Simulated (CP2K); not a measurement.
**PM6 run of H2 (hydrogen)**

Aim: the vertical singlet–triplet gap of H2 (hydrogen) at PM6, from 2 runs. 

Program for the calculation: CP2K 2026.2.

7 further runs of the same task are left out: 4 that didn't finish, 3 set aside as unsound or not needed.

**What is known from experiment.**

H₂ is two protons held by a single σ bond made of one electron pair, and its light nuclei make zero-point motion and isotopic mass matter in almost every measured energy. Coulomb explosion imaging of a supersonic jet gives an equilibrium distance of 1.34 a.u., from a Morse fit to the measured potential [9]. This is unusually short against the accepted value of about 1.4 a.u. and is a poor test of a calculated bond length.

The strength of the bond has been measured very precisely in D₂. Laser spectroscopy of a supersonic beam gives an adiabatic ionization energy of 124745.39374 ± 0.00003 cm⁻¹ between rovibrational ground levels, and a thermochemical cycle then gives D₀ = 36748.36228 ± 0.00003 cm⁻¹ for the centroid of the N = 0 level [5]. The static well depth of D₂ is greater than D₀ by the zero-point energy, roughly 0.19 eV. The static adiabatic ionization energy lies above the measured one by roughly 0.09 eV, because the ion is more weakly bound and has less zero-point energy.

Rotation of H₂ appears in the Raman spectrum of para-enriched gas at about 3 bar and room temperature, with lines at 355 (J = 0→2), 586 (1→3), 812 (2→4) and 1032 cm⁻¹ (3→5) [6]. High in the ground-state well, the v = 11 levels of H₂ with J = 1, 3, 4 and 5 lie at 32937.7554 ± 0.0016, 33186.4791 ± 0.0016, 33380.1025 ± 0.0033 and 33615.5371 ± 0.0018 cm⁻¹ above v = 0, J = 0; they were extracted from two-photon EF–X transitions using known EF level energies [7]. They test the anharmonic part of the potential, not a harmonic frequency.

Electronic excitation weakens the bond. In VUV absorption of D₂, the B state has its v = 0 and v = 1 levels (J = 0) at 90633.47 and 91575.79 cm⁻¹ above the ground level, each ± 0.03 cm⁻¹ [4], a much smaller vibrational spacing than in the ground state. The C ¹Πᵤ⁻ level with v = 0, J = 1 lies at 99424.672 ± 0.006 cm⁻¹, an earlier laser value quoted in [4]. The Q(1) line of the D–X (0,0) band of D₂ is at 113162.66 ± 0.06 cm⁻¹ [8].

Electron energy loss shows broader envelopes. Fits averaged over beam energies of 14–25 keV put the main excitation peak at 12.67 ± 0.02 eV in H₂ and 12.80 ± 0.04 eV in D₂, for gas at about 30 K [2]. A fit with three excitation peaks at 18.6 keV, on gas with 96 % D₂, gives 11.793 ± 0.020, 12.730 ± 0.005 and 14.875 ± 0.011 eV [3]. The two D₂ values near 12.8 eV are not the same quantity: the first is the only excitation peak in its fit, the second is one of three.

The closed shell interacts only weakly with rare gases. At room temperature, the second virial coefficient of the deuteron shielding of dilute D₂, after subtraction of an estimated bulk susceptibility term, is −0.55 ± 0.20 in He, 0.27 ± 0.09 in Ne and −3.78 ± 0.62 ppm mL/mol in Ar [1]. The Ne value is a small difference of two large terms and is opposite in sign to the calculated −0.38 ppm mL/mol, so its sign is not secure.

Sources

[1] "Weak intermolecular interactions in gas-phase NMR" (2011, arXiv:1107.5261)
[2] "Electron scattering on hydrogen and deuterium molecules at 14-25 keV by the "Troitsk nu-mass" experiment" (2016, arXiv:1603.04243)
[3] "Precision measurement of the electron energy-loss function in tritium and deuterium gas for the KATRIN experiment" (2021, arXiv:2105.06930)
[4] "VUV Fourier-transform absorption study of the Lyman and Werner bands in D2" (2012, arXiv:1204.3024)
[5] "Improved Ionization and Dissociation Energies of the Deuterium Molecule" (2022, arXiv:2202.00532)
[6] "Reconversion of Parahydrogen Gas in Surfactant-Coated Glass NMR Tubes" (2023, doi:10.3390/molecules28052329)
[7] "Precision measurements and test of molecular theory in highly excited vibrational states of H2 (v = 11)" (2016, doi:10.1007/s00340-016-6570-1)
[8] "VUV Spectroscopic Study of the D^1\Pi State of Molecular Deuterium" (2013, arXiv:1301.0415)
[9] "Determination of the He-He, Ne-Ne, Ar-Ar, and H$_{2}$ interaction potential by wave function imaging" (2018, arXiv:1802.02787)

This is context; the session makes no direct comparison.

## (1) Starting point

H2: 2 atoms, total charge 0, spin state singlet. As SMILES, `[H][H]`. The shape is that of a PBE0-D4/def2-TZVP optimisation.

Bond lengths: H1–H2 0.746 Å.

## (2) The energy at PM6

The input, calc.inp:

```
&GLOBAL
  PROJECT calc
  RUN_TYPE ENERGY
  PRINT_LEVEL MEDIUM
&END

&FORCE_EVAL
  METHOD QUICKSTEP
  &DFT
    CHARGE 0
    MULTIPLICITY 1
    &QS
      METHOD PM6
      EPS_DEFAULT 1.0E-10
      &SE
        &COULOMB
          CUTOFF [angstrom] 50
          RC_RANGE [angstrom] 0
        &END
        &EXCHANGE
          CUTOFF [angstrom] 50
          RC_RANGE [angstrom] 0
        &END
      &END
    &END
    &POISSON
      PERIODIC NONE
      POISSON_SOLVER ANALYTIC
    &END
    &SCF
      SCF_GUESS ATOMIC
      EPS_SCF 1.0E-07
      MAX_SCF 30
      &OT ON
        MINIMIZER CG
        PRECONDITIONER FULL_ALL
      &END
      &OUTER_SCF
        EPS_SCF 1.0E-07
        MAX_SCF 5
      &END
    &END
    &PRINT
      &MOMENTS
        PERIODIC F
        REFERENCE COM
        MAX_MOMENT 1
      &END
      &MO_CUBES
        NLUMO 3
        NHOMO -1
        WRITE_CUBE F
      &END
      &HIRSHFELD OFF
      &END
    &END
  &END
  &SUBSYS
    &CELL
      ABC [angstrom] 16.6 16.2 16.3
      PERIODIC NONE
    &END
    &COORD
      H      8.619300     8.000800     8.315500
      H      7.980700     8.199200     7.984500
    &END
  &END
&END
```

Run with:

```
$ OMP_NUM_THREADS=1 cp2k.psmp -i calc.inp > calc.out 2>&1
```

Log:

```text
CP2K| version string:                                       CP2K version 2026.2
[...]
 GLOBAL| Method name                                                        CP2K
[...]
 GLOBAL| Run type                                                         ENERGY
[...]
                             - Atoms:                                          2
[...]
                             - Spherical basis functions:                      2
[...]
 Number of electrons:                                                          2
[...]
     1 OT CG       0.15E+00    0.0     0.61588573        -0.8738873301 -8.74E-01
[...]
     4 OT CG       0.32E+00    0.0     9.6881E-12        -1.0333955428 -7.70E-08
  *** SCF run converged in     4 steps ***
  Core-core repulsion energy [eV]:                             15.26532415551361
  Core Hamiltonian energy [eV]:                               -33.26043842157149
  Two-electron integral energy [eV]:                          -20.25001704886051
  Electronic energy [eV]:                                     -43.38544694600174
  Total energy [eV]:                                          -28.12012279048813
  Atomic reference energy [eV]:                                27.01262876014501
  Heat of formation [kcal/mol]:                               -25.53942108375355
[...]
 SE_DIPOLE| Moment [Debye]         -0.00000000       0.00000000      -0.00000000
 SE_DIPOLE| Derivative [a.u.]       0.00000000       0.00000000       0.00000000
 *** WARNING in qs_scf_post_se.F:140 :: Printing of MO cube files not ***
 *** implemented for Semi-Empirical method.                           ***
 ENERGY| Total FORCE_EVAL ( QS ) energy [hartree]             -1.033395542789085
[...]
```

Wall time 0.95 s (1 thread of Intel Xeon Platinum 8488C (Sapphire Rapids), shared host); peak memory 0.19 GiB.

## (3) The triplet, same level

The input, molecule.inp:

```
&force_eval
  method QS
  &dft
    charge 0
    multiplicity 3
    spin_polarized T
    &qs
      method PM6
      eps_default 1.0E-10
      &se
        &coulomb
          cutoff [angstrom] 50
          rc_range [angstrom] 0
        &end coulomb
        &exchange
          cutoff [angstrom] 50
          rc_range [angstrom] 0
        &end exchange
      &end se
    &end qs
    &poisson
      periodic NONE
      poisson_solver ANALYTIC
    &end poisson
    &scf
      scf_guess ATOMIC
      eps_scf 1.0E-07
      max_scf 30
      &ot ON
        minimizer CG
        preconditioner FULL_ALL
      &end ot
      &outer_scf
        eps_scf 1.0E-07
        max_scf 5
      &end outer_scf
    &end scf
    &print
      &moments
        periodic F
        reference COM
        max_moment 1
      &end moments
      &mo_cubes
        nlumo 3
        nhomo -1
        write_cube F
      &end mo_cubes
      &hirshfeld OFF
      &end hirshfeld
    &end print
  &end dft
  &subsys
    &cell
      abc [angstrom] 16.6 16.2 16.3
      periodic NONE
    &end cell
    &coord
      H      8.619300     8.000800     8.315500
      H      7.980700     8.199200     7.984500
    &end coord
  &end subsys
&end force_eval
&global
  project_name molecule
  run_type ENERGY
  print_level MEDIUM
&end global
```

Run with:

```
$ OMP_NUM_THREADS=1 cp2k.psmp -i molecule.inp > molecule.out 2>&1
```

Log:

```text
CP2K| version string:                                       CP2K version 2026.2
[...]
 GLOBAL| Method name                                                        CP2K
[...]
 GLOBAL| Run type                                                         ENERGY
[...]
                             - Atoms:                                          2
[...]
                             - Spherical basis functions:                      2
[...]
 Number of electrons:                                                          2
[...]
     1 OT CG       0.15E+00    0.0     3.0688E-15        -0.6906971837 -6.91E-01
  *** SCF run converged in     1 steps ***
  Core-core repulsion energy [eV]:                             15.26532415551361
  Core Hamiltonian energy [eV]:                               -22.49391600000010
  Two-electron integral energy [eV]:                          -23.13246869924029
  Electronic energy [eV]:                                     -34.06015034962024
  Total energy [eV]:                                          -18.79482619410663
  Atomic reference energy [eV]:                                27.01262876014501
  Heat of formation [kcal/mol]:                               189.50704416183831
[...]
 SE_DIPOLE| Moment [Debye]         -0.00000000       0.00000000      -0.00000000
 SE_DIPOLE| Derivative [a.u.]       0.00000000       0.00000000       0.00000000
 *** WARNING in qs_scf_post_se.F:140 :: Printing of MO cube files not ***
 *** implemented for Semi-Empirical method.                           ***
 ENERGY| Total FORCE_EVAL ( QS ) energy [hartree]             -0.690697183692781
[...]
```

Run time: 0.95 s. Hardware: 1 thread of Intel Xeon Platinum 8488C (Sapphire Rapids), shared host; peak memory 0.18 GiB.

## (4) Outcome

At PM6:

| quantity | value |
| --- | --- |
| singlet: total energy | -1.03340 Eh |
| singlet: dipole moment | 0.00 D |
| singlet: heat of formation | -25.5 kcal/mol |
| triplet: total energy | -0.69070 Eh |
| triplet: dipole moment | 0.00 D |
| triplet: heat of formation | 189.5 kcal/mol |
| vertical energy of the triplet above the singlet | 9.325 eV |

In words: At this shape the triplet lies 9.33 eV (900 kJ/mol) above the singlet.
